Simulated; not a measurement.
# CH6AsGaO2: one molecule under many settings, part 2 of 2

Gaussian basis; the settings change from run to run.

## 8. HF/def2-SVP

Options: charge -1, multiplicity 2, a grid of angular degree 23, high accuracy.

The input, in.yaml:

```yaml
crystal:
  periodic: [false, false, false]
  atoms:
    - {symbol: O, position_ang: [-0.635999, 1.275190, 0.068463]}
    - {symbol: C, position_ang: [0.217404, 0.158977, 0.105081]}
    - {symbol: O, position_ang: [1.426813, 0.462250, 0.765728]}
    - {symbol: Ga, position_ang: [-0.902826, -1.212771, 1.065797]}
    - {symbol: As, position_ang: [0.825764, -0.485294, -1.683152]}
    - {symbol: H, position_ang: [-0.230227, 1.963145, -0.476914]}
    - {symbol: H, position_ang: [1.219590, 0.699419, 1.677115]}
    - {symbol: H, position_ang: [-1.752837, -2.283674, 0.301562]}
    - {symbol: H, position_ang: [-0.857776, -1.128496, 2.636710]}
    - {symbol: H, position_ang: [1.247468, 0.907441, -2.154494]}
    - {symbol: H, position_ang: [-0.557373, -0.356187, -2.305908]}
basis:
  gaussian: {orbitals: def2-SVP, final_grid: {core_spheres: 8, valence_spheres: 7, degree: 23}}
total_charge: -1
magnetization: {spin_polarized: true, initial_magnetization: 1}
hamiltonian: {xc: {name: HF}}
accuracy: high
output: {forces: true}
```

On the command line:

```
> dft run in.yaml --threads 4 --pin off --events-out ev --progress --plain --max-ram 10444MiB
```

Standard output:

```text
Functional definition: HF
  name "HF"
  cite "Fock, Z. Phys. 61, 126 (1930) doi:10.1007/BF01340294"
  parent pbe
  exchange = exact_x
  correlation = 0
3017 factors; integrals over basis functions are off by at most 2.8e-8 eV
mean field evaluation 1: about -118304.9118 eV, gradient 2.4e1 eV
mean field evaluation 2: about -118305.0250 eV, gradient 2.4e1 eV
mean field evaluation 4: about -118308.8266 eV, gradient 2.9e0 eV
mean field evaluation 8: about -118308.9229 eV, gradient 3.6e-1 eV
mean field evaluation 16: about -118308.9259 eV, gradient 7.5e-7 eV
mean field -118308.92593956 eV, -4347.7728356085 hartree, gradient 2.3e-8 eV, S^2 0.766182; 0 other end points of the search recorded, 0 dependent functions left out
the calculation of the forces begins
reference -118308.92593956 eV, -4347.7728356085 hartree; 47, 46 occupied and 89, 90 virtual orbitals, 3017 factors
Total energy: -118308.92593956 eV, -4347.7728356085 hartree
Atom 0 at    -0.635999     1.275190     0.068463 Å, force     1.262823     1.118182    -1.158076 eV/Å
Atom 1 at     0.217404     0.158977     0.105081 Å, force    -0.331169    -0.522702     0.308322 eV/Å
Atom 2 at     1.426813     0.462250     0.765728 Å, force    -0.255916     0.949181     0.734715 eV/Å
Atom 3 at    -0.902826    -1.212771     1.065797 Å, force    -0.024456    -0.948184     0.405550 eV/Å
Atom 4 at     0.825764    -0.485294    -1.683152 Å, force    -0.458335     0.574664     0.280475 eV/Å
Atom 5 at    -0.230227     1.963145    -0.476914 Å, force    -0.383861    -0.568878     0.609035 eV/Å
Atom 6 at     1.219590     0.699419     1.677115 Å, force     0.139557    -0.474945    -0.950060 eV/Å
Atom 7 at    -1.752837    -2.283674     0.301562 Å, force    -0.257509    -0.136204    -0.258941 eV/Å
Atom 8 at    -0.857776    -1.128496     2.636710 Å, force     0.020744     0.131396     0.363224 eV/Å
Atom 9 at     1.247468     0.907441    -2.154494 Å, force     0.090108     0.002921    -0.223040 eV/Å
Atom 10 at    -0.557373    -0.356187    -2.305908 Å, force     0.198015    -0.125429    -0.111205 eV/Å
Dipole moment:     0.610735     0.802382    -0.847744 e Å
```

Run time: 7 s. Hardware: 4 threads of Intel Xeon at 2.80GHz, shared host; peak memory 1 GiB.

Largest force 2.046 eV/Å, ⟨S²⟩ 0.766.

## 9. r2SCAN/aug-cc-pVTZ

Options: multiplicity 3, atoms shaken by 0.03 Å, D4 dispersion.

The input, in.yaml:

```yaml
crystal:
  periodic: [false, false, false]
  atoms:
    - {symbol: O, position_ang: [-0.634601, 1.286860, 0.085059]}
    - {symbol: C, position_ang: [0.252835, 0.187920, 0.078108]}
    - {symbol: O, position_ang: [1.411649, 0.439406, 0.790443]}
    - {symbol: Ga, position_ang: [-0.869467, -1.258401, 1.055992]}
    - {symbol: As, position_ang: [0.821906, -0.462894, -1.658088]}
    - {symbol: H, position_ang: [-0.233215, 1.930921, -0.505658]}
    - {symbol: H, position_ang: [1.173870, 0.696257, 1.708834]}
    - {symbol: H, position_ang: [-1.696692, -2.238274, 0.285670]}
    - {symbol: H, position_ang: [-0.887173, -1.128138, 2.652332]}
    - {symbol: H, position_ang: [1.226561, 0.875116, -2.160501]}
    - {symbol: H, position_ang: [-0.581072, -0.355349, -2.343279]}
basis:
  gaussian: {orbitals: aug-cc-pVTZ}
magnetization: {spin_polarized: true, initial_magnetization: 2}
hamiltonian: {xc: {name: r2SCAN}, dispersion: d4}
output: {forces: true}
```

The command is unchanged.

Standard output:

```text
Functional definition: r2SCAN
  name "r2SCAN"
  cite "Furness, Kaplan, Ning, Perdew & Sun, J. Phys. Chem. Lett. 11, 8208 (2020) doi:10.1021/acs.jpclett.0c02405"
  cite "Furness, Kaplan, Ning, Perdew & Sun, J. Phys. Chem. Lett. 11, 9248 (2020) doi:10.1021/acs.jpclett.0c03077"
  parent r2scan
  parameter k0 = 0.174
  parameter k1 = 0.065
  parameter a1 = 4.9479
  exchange = r2scan_x(k0 = k0, k1 = k1, a1 = a1)
  correlation = r2scan_c
1873 factors; their error is unknown
mean field evaluation 1: about -118430.8719 eV, gradient 5.5e1 eV
mean field evaluation 2: about -118265.0826 eV, gradient 1.7e2 eV
mean field evaluation 4: about -118443.4320 eV, gradient 1.7e1 eV
mean field evaluation 8: about -118444.5930 eV, gradient 7.4e-1 eV
mean field evaluation 16: about -118444.5590 eV, gradient 2.5e-3 eV
mean field evaluation 32: about -118441.2199 eV, gradient 6.3e0 eV
mean field -118444.55897479 eV, -4352.7572577179 hartree, gradient 4.6e-5 eV, S^2 2.008352; 4 other end points of the search recorded, 0 dependent functions left out
the calculation of the forces begins
reference -118444.55902361 eV, -4352.7572595121 hartree; 47, 45 occupied and 347, 349 virtual orbitals, 1873 factors
Total energy: -118444.62756937 eV, -4352.7597785224 hartree
Atom 0 at    -0.634601     1.286860     0.085059 Å, force     0.488393    -0.959820     0.262789 eV/Å
Atom 1 at     0.252835     0.187920     0.078108 Å, force     0.138296     2.693569     0.661530 eV/Å
Atom 2 at     1.411649     0.439406     0.790443 Å, force    -0.773213    -0.478075     0.484594 eV/Å
Atom 3 at    -0.869467    -1.258401     1.055992 Å, force    -0.276385    -1.402757     1.942041 eV/Å
Atom 4 at     0.821906    -0.462894    -1.658088 Å, force    -0.448138    -2.038693    -1.299658 eV/Å
Atom 5 at    -0.233215     1.930921    -0.505658 Å, force     0.044044     0.679730    -0.206978 eV/Å
Atom 6 at     1.173870     0.696257     1.708834 Å, force     0.114631     0.173903    -0.535888 eV/Å
Atom 7 at    -1.696692    -2.238274     0.285670 Å, force    -0.370320    -0.179467    -0.970551 eV/Å
Atom 8 at    -0.887173    -1.128138     2.652332 Å, force     0.353508     0.512101    -0.693003 eV/Å
Atom 9 at     1.226561     0.875116    -2.160501 Å, force     0.081938     1.013651    -0.109609 eV/Å
Atom 10 at    -0.581072    -0.355349    -2.343279 Å, force     0.647247    -0.014140     0.464733 eV/Å
Dipole moment:     0.432201     0.779646    -0.448571 e Å
```

Run time: 35 s. Hardware: 4 threads of Intel Xeon at 2.80GHz, shared host; peak memory 1.6 GiB.

Largest force 2.777 eV/Å, dipole 4.79 D, ⟨S²⟩ 2.008.

## 10. BHLYP/cc-pVDZ

This run has multiplicity 3, restricted open-shell orbitals, high accuracy.

The input, in.yaml:

```yaml
crystal:
  periodic: [false, false, false]
  atoms:
    - {symbol: O, position_ang: [-0.635999, 1.275190, 0.068463]}
    - {symbol: C, position_ang: [0.217404, 0.158977, 0.105081]}
    - {symbol: O, position_ang: [1.426813, 0.462250, 0.765728]}
    - {symbol: Ga, position_ang: [-0.902826, -1.212771, 1.065797]}
    - {symbol: As, position_ang: [0.825764, -0.485294, -1.683152]}
    - {symbol: H, position_ang: [-0.230227, 1.963145, -0.476914]}
    - {symbol: H, position_ang: [1.219590, 0.699419, 1.677115]}
    - {symbol: H, position_ang: [-1.752837, -2.283674, 0.301562]}
    - {symbol: H, position_ang: [-0.857776, -1.128496, 2.636710]}
    - {symbol: H, position_ang: [1.247468, 0.907441, -2.154494]}
    - {symbol: H, position_ang: [-0.557373, -0.356187, -2.305908]}
basis:
  gaussian: {orbitals: cc-pVDZ}
magnetization: {spin_polarized: false, initial_magnetization: 2}
hamiltonian: {xc: {name: BHLYP}}
accuracy: high
```

Same command.

Standard output:

```text
Functional definition: BHLYP
  name "BHLYP"
  cite "Becke, J. Chem. Phys. 98, 1372 (1993) doi:10.1063/1.464304"
  cite "Becke, Phys. Rev. A 38, 3098 (1988) doi:10.1103/PhysRevA.38.3098"
  cite "Lee, Yang & Parr, Phys. Rev. B 37, 785 (1988) doi:10.1103/PhysRevB.37.785"
  parameter a = 0.5
  exchange = (1 - a)*b88_x + a*exact_x
  correlation = lyp_c
2968 factors; integrals over basis functions are off by at most 4.5e-9 eV
mean field evaluation 1: about -118433.2038 eV, gradient 4.2e1 eV
mean field evaluation 2: about -118433.2715 eV, gradient 4.2e1 eV
mean field evaluation 4: about -118436.9074 eV, gradient 6.4e0 eV
mean field evaluation 8: about -118437.1665 eV, gradient 9.8e-1 eV
mean field evaluation 16: about -118437.1983 eV, gradient 1.0e-2 eV
mean field evaluation 32: about -118437.1983 eV, gradient 1.3e-7 eV
mean field -118437.19833122 eV, -4352.4867590559 hartree, gradient 1.4e-8 eV, S^2 2.000000; 0 other end points of the search recorded, 0 dependent functions left out
reference -118437.19836158 eV, -4352.4867601717 hartree; 47, 45 occupied and 79, 81 virtual orbitals, 2968 factors
Total energy: -118437.19836158 eV, -4352.4867601717 hartree
```

Wall time 11 s (4 threads of Intel Xeon at 2.80GHz, shared host); peak memory 0.97 GiB.

## 11. All runs side by side

```tsv
level	charge	multiplicity	geometry	functions	energy (eV)	time
PBEsol/def2-mTZVPP	0	1	relaxed	169	-118326.119	3.7 s
wPBEh/def2-mTZVP	0	3	shaken	157	-118423.116	26 s
B97/def2-SVPD	1	2	relaxed	190	-118413.347	19 s
CCSD/STO-3G	0	1	relaxed	57	-116980.297	18 s
wB97X-V/pcseg-2	0	1	relaxed	260	-118439.224	39 s
B2PLYP/aug-pcseg-2	0	1	relaxed	394	-118426.010	20 s
HF/def2-SVP	-1	2	relaxed	136	-118308.926	7 s
r2SCAN/aug-cc-pVTZ	0	3	shaken	394	-118444.628	35 s
BHLYP/cc-pVDZ	0	3	relaxed	126	-118437.198	11 s
```

## 12. Results

This closing draws on all 2 parts.

| quantity | value |
| --- | --- |
| runs | 9 |
| quickest | PBEsol/def2-mTZVPP, 3.7 s |
| slowest | wB97X-V/pcseg-2, 39 s |
| spread of total energies, same state and geometry | 1458.9 eV |

In words: wB97X-V/pcseg-2 took 11 times as long as PBEsol/def2-mTZVPP. The jobs differ in tasks and options as well as level. The totals spread over 1459 eV; they can't be compared across methods or bases. At the PBE0-D4/def2-TZVP geometry and in the same state, the sound runs without point charges leave forces up to 0.59 eV/Å (wB97X-V/pcseg-2).
